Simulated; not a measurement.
# TaGe3Pd2: a trial structure relaxed, part 3 of 4

The task: take a trial cell of TaGe3Pd2 to zero force and stress.

DFT PBE, scalar-relativistic, plane waves, PAW. Earlier steps stand in the parts before.

## Step 4: Another rough relaxation

The end of the coarse run is made exact in the group found at a tolerance of 0.06 Å and reduced to its primitive cell.

Input file input.yaml:

```yaml
crystal:
  lattice:
    - [5.3509060422, 0.0, 0.0]
    - [-2.6754530211, 4.6340205658, 0.0]
    - [0.0, 0.0, 4.2575066647]
  atoms:
    - { symbol: Ta, position: [0.0, 0.0, 0.0] }
    - { symbol: Ge, position: [0.5, 0.0, 0.5] }
    - { symbol: Ge, position: [0.5, 0.5, 0.5] }
    - { symbol: Ge, position: [0.0, 0.5, 0.5] }
    - { symbol: Pd, position: [0.3333333333, 0.6666666667, 0.0] }
    - { symbol: Pd, position: [0.6666666667, 0.3333333333, 0.0] }
basis:
  ecutwfc: 420
kpoints:
  mp_grid: { grid: [6, 6, 4] }
hamiltonian:
  xc: pbe
scf:
  occupations: { method: gaussian, width: 0.1 }
  lower_state_search: "off"
output:
  forces: true
  stress: true
  eigenvalues: true
relax:
  adjacent_minimum: "off"
  f_tol: 0.04
  max_steps: 70
  cell: { stress_tol: 0.4 }
```

Started as:

```console
> dft run input.yaml --threads 1 --pin off --max-ram 2560MiB --backend cpu --events-out ev --progress --plain --runs-dir out
```

Output (excerpt; [...] marks lines left out):

```text
[...]
relax step   4: F+E_penalty+E_count = -36760.99257719 eV  Δ(F+E_penalty+E_count) = +2.728e-4 eV  max|allowed force component| = 1.687e-18 eV/Å  Δτ_max = 0.0000 Å  P = +0.131 GPa  Ω = 104.869 Å³  stress off target by 1.45e-1 GPa  SCF on the basis re-selected at this cell (its energy is not [...]
SCF converged after 6 iterations
Free energy (F): -36760.992577 eV
[...]
E sigma→0 (E₀):  -36760.980658 eV
[...]
    - [5.366325372690185, 0.0, 0.0]
    - [-2.6831626863450926, 4.647374097722696, 0.0]
    - [0.0, 0.0, 4.20497456640224]
  atoms:
    - { symbol: Ta, position: [-2.569086691745956e-35, -1.0390167226485495e-35, 0.0] }
    - { symbol: Ge, position: [0.5, -5.195083613242749e-35, 0.5] }
    - { symbol: Ge, position: [0.5, 0.5, 0.5] }
    - { symbol: Ge, position: [0.0, 0.5, 0.5] }
    - { symbol: Pd, position: [0.3333333333333333, 0.6666666666666667, 0.0] }
    - { symbol: Pd, position: [0.6666666666666667, 0.3333333333333333, 0.0] }
```

It took 60 s on 1 thread of Intel Xeon at 2.50GHz (Skylake/Cascade Lake), shared host; peak memory 0.47 GiB.

## Step 5: Spin check on a coarse mesh

Input file input.yaml:

```yaml
crystal:
  lattice:
    - [5.3663253727, 0.0, 0.0]
    - [-2.6831626863, 4.6473740977, 0.0]
    - [0.0, 0.0, 4.2049745664]
  atoms:
    - { symbol: Ta, position: [0.0, 0.0, 0.0] }
    - { symbol: Ge, position: [0.5, 0.0, 0.5] }
    - { symbol: Ge, position: [0.5, 0.5, 0.5] }
    - { symbol: Ge, position: [0.0, 0.5, 0.5] }
    - { symbol: Pd, position: [0.3333333333, 0.6666666667, 0.0], spin: 1.0 }
    - { symbol: Pd, position: [0.6666666667, 0.3333333333, 0.0], spin: 1.0 }
basis:
  ecutwfc: 420
kpoints:
  mp_grid: { grid: [6, 6, 4] }
hamiltonian:
  xc: pbe
scf:
  occupations: { method: gaussian, width: 0.1 }
  lower_state_search: "off"
output:
  forces: true
  stress: true
  eigenvalues: true
  populations: true
magnetization:
  spin_polarized: true
```

Started as:

```console
> dft run input.yaml --threads 1 --pin off --max-ram 2560MiB --backend cpu --events-out ev --progress --plain --runs-dir out
```

Output (excerpt; [...] marks lines left out):

```text
[...]
SCF converged after 17 iterations
Magnetization: 0.0001 μB (45.5000 up, 45.5000 down)
Absolute magnetization: 0.0001 μB (∫|ρ↑−ρ↓|, with the PAW one-centre terms)
Spin contamination: 0.0000 ħ² per cell (⟨S²⟩ above its minimum at these occupations)
[...]
        0.000000       0.145157       0.000000
        0.000000       0.000000       0.103029
  P = ⅓ Tr σ = 0.1311 GPa (1.311 kbar)
--- Band table (eV; the first three rows and the last of 42) ---
[...]
--- Löwdin populations: 6 sites ---
  site symbol       q [e]    m [muB]
     0     Ta     12.5710     0.0001
     1     Ge     14.4581    -0.0000
     2     Ge     14.4581    -0.0000
     3     Ge     14.4581    -0.0000
     4     Pd     17.2812     0.0000
     5     Pd     17.2812     0.0000
  spilling = 0.005408 (of n_electrons = 91.000000)
```

Run time: 50 s. Hardware: 1 thread of Intel Xeon at 2.50GHz (Skylake/Cascade Lake), shared host; peak memory 0.54 GiB.

Per atom:

```csv
atom,Löwdin electrons
Ta1,12.57
Ge2,14.46
Ge3,14.46
Ge4,14.46
Pd5,17.28
Pd6,17.28
```

The Löwdin counts miss 0.49 of the 91 electrons, which the atomic orbitals do not span, so they are no charges.

The same cell is solved with trial moments on Pd. The largest site moment that stays is 0.00 μB and the cell's total 0.00 μB. The workflow keeps spin only above 0.25 μB on a site, so the next run goes without spin.

(Continued in part 4 of 4.)
